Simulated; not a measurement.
# MnB3Ir: what a guessed cell relaxes into, part 2 of 2

Where does this trial cell of MnB3Ir go when cell and atoms are let free?

DFT PBE, scalar-relativistic, plane waves, PAW. The steps go on from the part before.

### 4 Full relaxation

The end of the coarse run is made exact in the group found at a tolerance of 0.06 Å and reduced to its primitive cell.

Contents of input.yaml:

```yaml
crystal:
  lattice:
    - [4.0817619313, 0.0, 0.0]
    - [0.0, 4.0817619313, 0.0]
    - [0.0, 0.0, 4.0817619313]
  atoms:
    - { symbol: Mn, position: [0.5, 0.5, 0.5], spin: 4.57 }
    - { symbol: B, position: [0.5, 0.0, 0.0] }
    - { symbol: B, position: [0.0, 0.5, 0.0] }
    - { symbol: B, position: [0.0, 0.0, 0.5] }
    - { symbol: Ir, position: [0.0, 0.0, 0.0], spin: 0.15 }
basis:
  ecutwfc: 420
kpoints:
  mp_grid: { grid: [10, 10, 10] }
hamiltonian:
  xc: pbe
scf:
  occupations: { method: gaussian, width: 0.1 }
output:
  forces: true
  stress: true
  eigenvalues: true
  populations: true
magnetization:
  spin_polarized: true
relax:
  adjacent_minimum: "off"
  f_tol: 0.01
  max_steps: 80
  cell: { stress_tol: 0.05 }
```

Command:

```
$ dft run input.yaml --threads 1 --pin off --max-ram 2560MiB --backend cpu --events-out ev --progress --plain --runs-dir out
```

Standard output:

```text
Warning: RAYON_NUM_THREADS=1 ignored (pool sized by the plan → 1); use --threads N
Engine: dft, x86_64-unknown-linux-gnu
Pseudopotentials: kind: paw
Pseudopotential: Mn, paw, valence charge 15, recommended cutoff 420 eV (normal), Mn.paw
Pseudopotential: B, paw, valence charge 3, recommended cutoff 420 eV (normal), B.paw
Pseudopotential: Ir, paw, valence charge 17, recommended cutoff 420 eV (normal), Ir.paw
Functional definition: PBE
  parameter kappa = 0.804
  parameter beta = 0.06672455060314922
  exchange = pbe_x(kappa = kappa, mu = beta*pi^2/3)
  correlation = pbe_c(beta = beta)
Crystal: 5 atoms, lattice volume = 68.005 Å³
Basis set: ecut = 420 eV, 1357 PW (Γ), exchange–correlation on 60×60×60 points (8 copies of the dense FFT grid, shifted against one another)
Bands: 28, of which v1, the nominal top of the filled ones, is band 21 counted from 1 (20 counted from 0)
Symmetry: 48 space group operations
Space group: Pm-3m (ITA 221), of the structure as read, at distance tolerance 4.1e-5 Å
Magnetic group: BNS 221.92 (UNI 1594), of the structure as read, at distance tolerance 4.1e-5 Å
k-points: 56 of 1000
Non-local potential: Mn, projectors of the file, l = 0: 3, l = 1: 2, l = 2: 3, l = 3: 1
Non-local potential: B, projectors of the file, l = 0: 2, l = 1: 2, l = 2: 1
Non-local potential: Ir, projectors of the file, l = 0: 3, l = 1: 2, l = 2: 2, l = 3: 1
PAW form: soft (Blöchl's): semilocal exchange-correlation on the pseudo side does not see the compensation charge
PAW one-centre angular grid: Mn, 590 points (default); XC on 64 Gauss nodes
PAW one-centre angular grid: B, 110 points (default); XC on 64 Gauss nodes
PAW one-centre angular grid: Ir, 590 points (default); XC on 64 Gauss nodes
Initial density: superposition of atomic densities (chi_scale 0.1, normalization cell, long waves kept (reshape's long-wave potential 0.00 eV rms))
Starting moments: Σ|m| = 4.72 μB on 2 of 5 sites
Initial wavefunctions: pseudopotential atomic-orbital guess
Functional: x = pbe(κ = 0.804, μ = 0.2195149727645171), c = pbe(β = 0.06672455060314922)
SCF iter   1: F=—  HF=-16297.447975 eV  |F-HF|=—  |Δ(HF+E_count)|=         —  Δρ=4.72e-2 (↑4.72e-2 ↓4.19e-2)  dr2=4.39e0  dr2_m=3.58e-2  M=4.670 μB ∫|m|=4.863 μB  β_m=0.30  ethr=3.10e-3  ⟨swp⟩=5.2  Hψ=11107  notcnv=0
Mixer restart at iter 1: flushing history
preconditioner: auto → Kerker (q_TF=auto, 2.508 Å⁻¹)  [metal: Δε(μ)=0.009 eV  Ē_g=6.788 eV  σ=0.100 eV  W_gap=0.05  n_scr=18 (ndim 8)  ℏωp=22.5 eV  f_vac=0.000  D(μ)=3.30/eV (n_scr^D=26)]
spin=Collinear: Kerker preconditioning applied to the charge; magnetization (m = ρ↑ − ρ↓) channel mixes plain (no charge-response kernel on spin).
SCF iter   2: F=—  HF=-16296.590252 eV  |F-HF|=—  |Δ(HF+E_count)|=   8.58e-1  Δρ=2.61e-2 (↑2.61e-2 ↓2.59e-2)  dr2=1.31e0  dr2_m=1.11e-2  M=4.623 μB ∫|m|=4.848 μB  β_m=0.47  ethr=3.10e-3  ⟨swp⟩=2.4  Hψ=5868  notcnv=0  defer=225
SCF iter   3: F=—  HF=-16296.479805 eV  |F-HF|=—  |Δ(HF+E_count)|=   1.10e-1  Δρ=1.11e-2 (↑9.59e-3 ↓1.11e-2)  dr2=2.51e-1  dr2_m=1.52e-2  M=4.499 μB ∫|m|=4.792 μB  β_m=0.73  ethr=3.10e-3  ⟨swp⟩=2.1  Hψ=5242  notcnv=0  defer=233
SCF iter   4: F=—  HF=-16296.669199 eV  |F-HF|=—  |Δ(HF+E_count)|=         —  Δρ=9.14e-3 (↑9.14e-3 ↓4.61e-3)  dr2=6.47e-2  dr2_m=1.73e-2  M=4.439 μB ∫|m|=4.741 μB  β_m=0.73  ethr=6.13e-4  ⟨swp⟩=2.2  Hψ=5526  notcnv=0  defer=236
Mixer restart at iter 4: flushing history
SCF iter   5: F=—  HF=-16296.652777 eV  |F-HF|=—  |Δ(HF+E_count)|=   1.64e-2  Δρ=4.87e-3 (↑2.63e-3 ↓4.87e-3)  dr2=3.46e-2  dr2_m=1.46e-3  M=4.430 μB ∫|m|=4.727 μB  β_m=0.74  ethr=1.58e-4  ⟨swp⟩=2.0  Hψ=5917  notcnv=0  defer=238
SCF iter   6: F=—  HF=-16296.653261 eV  |F-HF|=—  |Δ(HF+E_count)|=   4.84e-4  Δρ=3.82e-3 (↑3.82e-3 ↓1.15e-3)  dr2=8.81e-3  dr2_m=1.94e-3  M=4.430 μB ∫|m|=4.730 μB  β_m=0.72  ethr=8.45e-5  ⟨swp⟩=2.0  Hψ=5813  notcnv=0  defer=235
SCF iter   7: F=—  HF=-16296.650467 eV  |F-HF|=—  |Δ(HF+E_count)|=   2.79e-3  Δρ=4.42e-4 (↑3.87e-4 ↓4.42e-4)  dr2=3.59e-4  dr2_m=1.35e-5  M=4.428 μB ∫|m|=4.728 μB  β_m=0.86  ethr=2.15e-5  ⟨swp⟩=2.1  Hψ=5133  notcnv=0  defer=238
SCF iter   8: F=—  HF=-16296.650844 eV  |F-HF|=—  |Δ(HF+E_count)|=   3.77e-4  Δρ=9.87e-5 (↑9.34e-5 ↓9.87e-5)  dr2=2.24e-5  dr2_m=9.17e-7  M=4.429 μB ∫|m|=4.729 μB  β_m=0.93  ethr=8.75e-7  ⟨swp⟩=2.0  Hψ=4565  notcnv=0  defer=238
SCF iter   9: F=—  HF=-16296.650885 eV  |F-HF|=—  |Δ(HF+E_count)|=   4.05e-5  Δρ=5.45e-5 (↑2.75e-5 ↓5.45e-5)  dr2=3.63e-6  dr2_m=2.29e-7  M=4.430 μB ∫|m|=4.729 μB  β_m=0.97  ethr=5.47e-8  ⟨swp⟩=2.0  Hψ=4847  notcnv=0  defer=238
SCF iter  10: F=—  HF=-16296.650886 eV  |F-HF|=—  |Δ(HF+E_count)|=   1.22e-6  Δρ=2.03e-5 (↑1.35e-5 ↓2.03e-5)  dr2=1.07e-6  dr2_m=1.54e-8  M=4.430 μB ∫|m|=4.729 μB  β_m=0.98  ethr=8.86e-9  ⟨swp⟩=2.0  Hψ=4484  notcnv=0  defer=238
SCF iter  11: F=—  HF=-16296.650886 eV  |F-HF|=—  |Δ(HF+E_count)|=   2.78e-9  Δρ=1.45e-5 (↑6.72e-6 ↓1.45e-5)  dr2=4.07e-7  dr2_m=1.72e-8  M=4.430 μB ∫|m|=4.729 μB  β_m=0.87  ethr=2.60e-9  ⟨swp⟩=2.0  Hψ=4552  notcnv=0  defer=238
SCF iter  12: F=—  HF=-16296.650886 eV  |F-HF|=—  |Δ(HF+E_count)|=   2.14e-8  Δρ=9.56e-6 (↑3.84e-6 ↓9.56e-6)  dr2=1.66e-7  dr2_m=6.58e-9  M=4.430 μB ∫|m|=4.729 μB  β_m=0.94  ethr=9.92e-10  ⟨swp⟩=1.8  Hψ=3384  notcnv=0  defer=238
SCF iter  13: F=—  HF=-16296.650886 eV  |F-HF|=—  |Δ(HF+E_count)|=  1.04e-10  Δρ=1.89e-6 (↑9.68e-7 ↓1.89e-6)  dr2=8.73e-9  dr2_m=2.26e-10  M=4.430 μB ∫|m|=4.729 μB  β_m=0.88  ethr=4.04e-10  ⟨swp⟩=2.0  Hψ=4236  notcnv=0  defer=238
SCF iter  14: F=-16296.650886 eV  HF=-16296.650886 eV  |F-HF|=1.57e-9  |Δ(HF+E_count)|=  1.29e-10  Δρ=9.37e-7 (↑3.51e-7 ↓9.37e-7)  dr2=1.73e-9  dr2_m=7.15e-11  M=4.430 μB ∫|m|=4.729 μB  ethr=2.13e-11  ⟨swp⟩=6.1  Hψ=11230  notcnv=0
SCF 1 converged in 14 iterations: F = -16296.650886 eV  dr2 = 1.73e-9
relax step   1: F+E_penalty+E_count = -16296.65088618 eV  Δ(F+E_penalty+E_count) = +0.000e0 eV  max|allowed force component| = 1.722e-29 eV/Å  Δτ_max = 0.0000 Å  P = -0.455 GPa  Ω = 68.005 Å³  (14 SCF iters, dr2 threshold 1.00e-7 eV, accepted)
Crystal: 5 atoms, lattice volume = 67.777 Å³
Initial density: handed on by an earlier stage of this run
Starting moments: Σ|m| = 4.72 μB on 2 of 5 sites; this step starts from the density that it was given
Initial wavefunctions: those handed on with the density
iter 1 solved again at ethr=2.91e-7 eV; its pass at ethr=3.10e-3 eV (dr2=1.19e-4 eV) is discarded
SCF iter   1: F=—  HF=-16296.651399 eV  |F-HF|=—  |Δ(HF+E_count)|=         —  Δρ=2.65e-4 (↑2.52e-4 ↓2.65e-4)  dr2=1.18e-4  dr2_m=1.96e-5  M=4.426 μB ∫|m|=4.725 μB  β_m=0.65  ethr=2.91e-7  ⟨swp⟩=2.1  Hψ=14909  notcnv=0
preconditioner: auto → none  [metal: Δε(μ)=0.012 eV  Ē_g=6.809 eV  σ=0.100 eV  W_gap=0.07  n_scr=6 (ndim 8)  ℏωp=22.6 eV  f_vac=0.000  D(μ)=3.04/eV (n_scr^D=26)]
SCF iter   2: F=—  HF=-16296.651308 eV  |F-HF|=—  |Δ(HF+E_count)|=   9.07e-5  Δρ=1.67e-4 (↑1.60e-4 ↓1.67e-4)  dr2=6.32e-5  dr2_m=4.91e-6  M=4.426 μB ∫|m|=4.725 μB  β_m=0.38  ethr=2.88e-7  ⟨swp⟩=2.0  Hψ=5214  notcnv=0
SCF iter   3: F=—  HF=-16296.651352 eV  |F-HF|=—  |Δ(HF+E_count)|=   4.38e-5  Δρ=1.02e-4 (↑9.56e-5 ↓1.02e-4)  dr2=2.05e-6  dr2_m=5.28e-6  M=4.426 μB ∫|m|=4.725 μB  β_m=0.69  ethr=1.54e-7  ⟨swp⟩=2.0  Hψ=4533  notcnv=0
SCF iter   4: F=—  HF=-16296.651385 eV  |F-HF|=—  |Δ(HF+E_count)|=   3.34e-5  Δρ=4.51e-5 (↑1.62e-5 ↓4.51e-5)  dr2=2.10e-6  dr2_m=2.80e-7  M=4.426 μB ∫|m|=4.724 μB  β_m=0.76  ethr=5.00e-9  ⟨swp⟩=2.0  Hψ=5431  notcnv=0
SCF iter   5: F=—  HF=-16296.651392 eV  |F-HF|=—  |Δ(HF+E_count)|=   6.10e-6  Δρ=3.91e-5 (↑3.91e-5 ↓1.38e-5)  dr2=6.55e-7  dr2_m=3.11e-7  M=4.426 μB ∫|m|=4.724 μB  β_m=0.68  ethr=5.00e-9  ⟨swp⟩=2.0  Hψ=5353  notcnv=0
SCF iter   6: F=—  HF=-16296.651392 eV  |F-HF|=—  |Δ(HF+E_count)|=   8.09e-8  Δρ=1.29e-5 (↑1.29e-5 ↓1.10e-5)  dr2=3.63e-7  dr2_m=1.47e-8  M=4.426 μB ∫|m|=4.724 μB  β_m=0.58  ethr=1.60e-9  ⟨swp⟩=2.0  Hψ=5356  notcnv=0
SCF iter   7: F=—  HF=-16296.651392 eV  |F-HF|=—  |Δ(HF+E_count)|=   8.56e-8  Δρ=5.07e-6 (↑5.07e-6 ↓3.85e-6)  dr2=6.11e-8  dr2_m=4.08e-9  M=4.425 μB ∫|m|=4.723 μB  β_m=0.79  ethr=8.86e-10  ⟨swp⟩=2.2  Hψ=4212  notcnv=0
SCF iter   8: F=-16296.651391 eV  HF=-16296.651392 eV  |F-HF|=3.64e-7  |Δ(HF+E_count)|=   2.72e-7  Δρ=1.22e-5 (↑6.77e-6 ↓1.22e-5)  dr2=4.00e-7  dr2_m=7.66e-9  M=4.425 μB ∫|m|=4.723 μB  ethr=1.49e-10  ⟨swp⟩=1.2  Hψ=8168  notcnv=0
SCF 2 converged in 8 iterations: F = -16296.651391 eV  dr2 = 4.00e-7
relax step   2: F+E_penalty+E_count = -16296.65139150 eV  Δ(F+E_penalty+E_count) = -5.053e-4 eV  max|allowed force component| = 1.021e-28 eV/Å  Δτ_max = 0.0000 Å  P = +0.014 GPa  Ω = 67.777 Å³  energy of the carried Pulay correction = +1.907e-4 eV  (8 SCF iters, dr2 threshold 5.00e-7 eV, accepted)
Initial wavefunctions: pseudopotential atomic-orbital guess (no wavefunctions were taken with the density)
iter 1 solved again at ethr=7.96e-8 eV; its pass at ethr=3.10e-3 eV (dr2=3.27e-5 eV) is discarded
SCF iter   1: F=—  HF=-16296.651175 eV  |F-HF|=—  |Δ(HF+E_count)|=         —  Δρ=5.85e-6 (↑4.81e-6 ↓5.85e-6)  dr2=9.04e-9  dr2_m=2.61e-9  M=4.425 μB ∫|m|=4.723 μB  β_m=0.65  ethr=7.96e-8  ⟨swp⟩=3.0  Hψ=20791  notcnv=0
eigensolver tolerance schedule: the retry pair's looser diagonalisation over-reported the residual by 3609.43 of it (diagonalisation noise at 0.10 of the residual, at the tolerance the schedule requests for it); recorded, not acted on — ethr = c·dr2/N_el stays at c = 1.0e-1
preconditioner: auto → none  [metal: Δε(μ)=0.016 eV  Ē_g=6.810 eV  σ=0.100 eV  W_gap=0.09  n_scr=6 (ndim 8)  ℏωp=22.6 eV  f_vac=0.000  D(μ)=3.02/eV (n_scr^D=26)]
SCF iter   2: F=—  HF=-16296.651174 eV  |F-HF|=—  |Δ(HF+E_count)|=   5.20e-7  Δρ=2.81e-6 (↑2.81e-6 ↓2.63e-6)  dr2=1.11e-8  dr2_m=9.97e-10  M=4.425 μB ∫|m|=4.723 μB  β_m=0.63  ethr=2.21e-11  ⟨swp⟩=2.4  Hψ=5632  notcnv=0
SCF iter   3: F=—  HF=-16296.651174 eV  |F-HF|=—  |Δ(HF+E_count)|=   3.97e-8  Δρ=1.74e-6 (↑1.17e-6 ↓1.74e-6)  dr2=1.95e-9  dr2_m=1.94e-10  M=4.425 μB ∫|m|=4.723 μB  β_m=0.68  ethr=2.21e-11  ⟨swp⟩=2.0  Hψ=5124  notcnv=0
SCF iter   4: F=—  HF=-16296.651174 eV  |F-HF|=—  |Δ(HF+E_count)|=   1.31e-8  Δρ=1.51e-6 (↑1.51e-6 ↓8.73e-7)  dr2=9.36e-10  dr2_m=5.22e-10  M=4.425 μB ∫|m|=4.723 μB  β_m=0.66  ethr=4.76e-12  ⟨swp⟩=2.0  Hψ=5363  notcnv=0
SCF iter   5: F=—  HF=-16296.651174 eV  |F-HF|=—  |Δ(HF+E_count)|=   2.46e-9  Δρ=7.87e-7 (↑3.77e-7 ↓7.87e-7)  dr2=7.85e-10  dr2_m=1.09e-10  M=4.425 μB ∫|m|=4.723 μB  β_m=0.69  ethr=2.28e-12  ⟨swp⟩=2.2  Hψ=4909  notcnv=0
SCF iter   6: F=—  HF=-16296.651174 eV  |F-HF|=—  |Δ(HF+E_count)|=   2.42e-9  Δρ=2.97e-7 (↑2.97e-7 ↓1.97e-7)  dr2=1.97e-11  dr2_m=3.51e-11  M=4.425 μB ∫|m|=4.723 μB  β_m=0.82  ethr=1.92e-12  ⟨swp⟩=2.0  Hψ=5247  notcnv=0
SCF iter   7: F=—  HF=-16296.651174 eV  |F-HF|=—  |Δ(HF+E_count)|=  4.00e-11  Δρ=1.29e-7 (↑1.29e-7 ↓1.16e-7)  dr2=9.50e-12  dr2_m=7.59e-12  M=4.425 μB ∫|m|=4.723 μB  β_m=0.79  ethr=1.00e-12  ⟨swp⟩=1.0  Hψ=3142  notcnv=0
SCF iter   8: F=-16296.651174 eV  HF=-16296.651174 eV  |F-HF|=2.36e-11  |Δ(HF+E_count)|=  2.55e-11  Δρ=1.69e-7 (↑3.33e-8 ↓1.69e-7)  dr2=3.14e-11  dr2_m=3.18e-12  M=4.425 μB ∫|m|=4.723 μB  ethr=1.00e-12  ⟨swp⟩=2.0  Hψ=9008  notcnv=0
SCF 3 converged in 8 iterations: F = -16296.651174 eV  dr2 = 3.14e-11
relax step   3: F+E_penalty+E_count = -16296.65117446 eV  Δ(F+E_penalty+E_count) = +2.170e-4 eV  max|allowed force component| = 5.969e-29 eV/Å  Δτ_max = 0.0000 Å  P = +0.013 GPa  Ω = 67.777 Å³  stress off target by 1.30e-2 GPa  SCF on the basis re-selected at this cell (its energy is not comparable with the rows above)  (8 SCF iters)
basis re-selected at this cell: Δ(F+E_penalty+E_count) = +2.170e-4 eV, ΔP = -0.001 GPa vs the last step (what re-selecting the basis moved, of the pressure what is left beyond the Pulay correction that the steps carried, after the strain that the cell walked since its last selection, with what the two solves' SCF thresholds leave and, on support functions, any second-order correction that the steps lacked; it is no measure of the basis error at this ecutwfc). This SCF's stress stands 1.30e-2 GPa from its target on what of the cell is left free (relax.cell.stress_tol is 5.00e-2 GPa) and its largest allowed force component is 5.97e-29 eV/Å (relax.f_tol is 1.00e-2 eV/Å): within both
SCF converged after 8 iterations
Magnetization: 4.4255 μB (22.7127 up, 18.2873 down)
Absolute magnetization: 4.7303 μB (∫|ρ↑−ρ↓|, with the PAW one-centre terms)
Spin contamination: 0.2437 ħ² per cell (⟨S²⟩ above its minimum at these occupations)
Per-site moments (μB) at R_I (Å): [(4.103624700848028, 1.1892412764485434), (0.005924850566591272, 0.8409205710437107), (0.0059248505665908755, 0.8409205710437107), (0.005924850566591024, 0.8409205710437107), (0.11020484318016327, 0.8409205710437107)]
Free energy (F): -16296.651174 eV
Harris-Foulkes:  -16296.651174 eV  (|F-HF|=2.36e-11)
Internal energy: -16296.636061 eV  (E = F + TS)
E sigma→0 (E₀):  -16296.643618 eV
Entropy (-TS):   -0.015114 eV (-3.023 meV/atom)
Fermi energy:    11.840183 eV
--- Per-component energies (eV) ---
  E_band       = -582.490148
  E_kinetic    = 1047.113216
  E_local      = -4414.362258  (includes V_loc(G=0)·N_el)
  E_nonlocal   = 364.559014
  E_hartree    = 1759.440134
  E_xc         = -468.573230
  E_vxc        = -547.380272  (∫ρ·V_xc dr)
  E_paw        = -10766.882384  (= ΣΔE_a)
  E_vpaw       = -551.299803  (= ΣTr[D̂ρ^β])
  E_aug_tail   = 0.000077  (compensation charges beyond the density's cutoff)
  E_ewald      = -3817.930630
  E_smearing   = -0.015114  (= −TS)
  E_closure    = -0.000000  (closes the sum)
  Σ components = -16296.651174   (vs F -16296.651174, Δ=0.00e0)
--- Forces (eV/Å), atoms counted from 1 ---
  atom   1  Mn     0.00000000     0.00000000     0.00000000
  atom   2  B     -0.00000000     0.00000000    -0.00000000
  atom   3  B     -0.00000000    -0.00000000     0.00000000
  atom   4  B     -0.00000000    -0.00000000    -0.00000000
  atom   5  Ir     0.00000000     0.00000000     0.00000000
  max |Σ_I F_I| component: 8.02e-29 eV/Å
--- Stress (GPa, compression-positive) ---
        0.012967       0.000000      -0.000000
        0.000000       0.012967      -0.000000
       -0.000000      -0.000000       0.012967
  P = ⅓ Tr σ = 0.0130 GPa (0.130 kbar)
--- Band table (eV; the first three rows and the last of 112) ---
  k-point 0 ↑: bands = ["-81.9555", "-69.8683", "-38.9062", "-38.9062", "-38.9062", "-38.6336", "-38.6336", "-38.6336", "-0.0374", "3.2866", "3.2866", "7.5974", "7.5974", "7.5974", "8.3777", "8.3777", "8.3777", "8.8684", "8.8684", "9.0693", "9.0693", "9.0693", "12.6131", "13.1439", "13.1439", "13.1439", "14.2599", "14.2599"]
  k-point 1 ↑: bands = ["-81.9555", "-69.8683", "-38.9061", "-38.9061", "-38.9060", "-38.6337", "-38.6336", "-38.6336", "0.0436", "3.3024", "3.3050", "7.4379", "7.4379", "7.6151", "7.8888", "8.2972", "8.2972", "8.8126", "8.9472", "9.0506", "9.3119", "9.3119", "12.8656", "13.1069", "13.2634", "13.2634", "13.7188", "14.2640"]
  k-point 2 ↑: bands = ["-81.9555", "-69.8683", "-38.9060", "-38.9060", "-38.9054", "-38.6340", "-38.6337", "-38.6337", "0.2769", "3.3397", "3.3544", "6.9298", "7.1178", "7.1178", "7.6638", "8.1673", "8.1673", "8.6665", "8.9993", "9.0287", "9.7817", "9.7817", "12.5431", "13.0238", "13.5693", "13.5693", "14.0174", "14.2762"]
  k-point 55 ↓: bands = ["-81.8745", "-65.5931", "-38.8049", "-38.8049", "-38.8049", "-34.4322", "-34.4322", "-34.4322", "4.7257", "5.1118", "5.1118", "5.1118", "5.1328", "5.1328", "5.2181", "5.2181", "5.2181", "12.5574", "12.5574", "12.5574", "12.6895", "12.6895", "12.7955", "13.3931", "13.3931", "13.3931", "15.7484", "15.7484"]
--- Relaxed structure (2 steps of the walk, 2 accepted, 1 SCFs on fresh bases) ---
  F+E_penalty+E_count = -16296.65117446 eV   max|allowed force component| = 5.969e-29 eV/Å   (the final SCF, on the basis selected at the relaxed cell)
  cell:  # Å, volume = 67.7771 Å³
    - [4.077190647484659, 0.0, 0.0]
    - [3.209883240645393e-35, 4.077190647484659, 2.4074124304840445e-35]
    - [-3.209883240645393e-35, 2.4074124304840445e-35, 4.077190647484659]
  atoms:
    - { symbol: Mn, position: [0.49999999999999994, 0.49999999999999994, 0.49999999999999994] }
    - { symbol: B, position: [0.49999999999999994, -1.2164570647293844e-36, -1.2287445098276612e-37] }
    - { symbol: B, position: [-4.914978039310719e-38, 0.49999999999999994, -1.228744509827663e-37] }
    - { symbol: B, position: [-5.406475843241704e-37, -2.334614568672555e-37, 0.49999999999999994] }
    - { symbol: Ir, position: [9.338458274690224e-37, 4.423480235379581e-37, 0.0] }
--- Löwdin populations: 5 sites ---
  site symbol       q [e]    m [muB]
     0     Mn     14.0859     4.3272
     1      B      3.5681    -0.0106
     2      B      3.5681    -0.0106
     3      B      3.5681    -0.0106
     4     Ir     16.0652     0.1354
  spilling = 0.003528 (of n_electrons = 41.000000)
```

Wall time 23 s (1 thread of Intel Xeon 6975P-C (Granite Rapids), shared host); peak memory 0.55 GiB.

Step by step:

| step | energy from step 1 (eV/cell) | largest force component (eV/Å) | pressure (GPa) | volume (Å³) |
| --- | --- | --- | --- | --- |
| 1 | 0.0000 | 0.0000 | -0.46 | 68.01 |
| 2 | -0.0005 | 0.0000 | 0.01 | 67.78 |
| 3 | -0.0003 | 0.0000 | 0.01 | 67.78 |

Step 1 is the start. Step 3 repeats the geometry before it on a plane-wave basis chosen anew for that cell, so its energy need not be comparable with the rows above.

|  | before | after | change |
| --- | --- | --- | --- |
| a (Å) | 4.082 | 4.077 | -0.1 % |
| b (Å) | 4.082 | 4.077 | -0.1 % |
| c (Å) | 4.082 | 4.077 | -0.1 % |
| volume (Å³/atom) | 13.60 | 13.56 | -0.3 % |
| shortest distance (Å) | 2.041 | 2.039 | -0.1 % |
| space group (0.01 Å) | Pm-3m | Pm-3m | same |

Forces and stress were held to the start's 48 operations: a distortion of lower symmetry was not tested.

By site:

```
atom  moment in the atom's sphere (μB)  Löwdin electrons
 Mn1                              4.10             14.09
  B2                              0.01              3.57
  B3                              0.01              3.57
  B4                              0.01              3.57
 Ir5                              0.11             16.07
```

### 5 Results

The summary covers parts 1 to 2. Changes of volume or cell count from the first structure of part 1.

| quantity | value |
| --- | --- |
| symmetry at the end (tolerance 0.05 Å) | space group Pm-3m (No. 221) |
| conventional cell | a = 4.077 Å, b = 4.077 Å, c = 4.077 Å, α = 90.00°, β = 90.00°, γ = 90.00° |
| volume | 13.56 Å³/atom |
| energy over the elements | +1.05 eV/atom |
| gap on the mesh | none (metal) |
| total moment | 4.43 μB/cell |

**Reading.** The space group Pm-3m (No. 221) is kept, and the volume per atom grows by 52.1 % from the first guess. The formation energy is positive, so the separate elements lie lower. No finished test with a distortion of lower symmetry is shown, so the end may be a saddle point. Spin-orbit coupling is left out for Ir. Other magnetic orders were not searched.
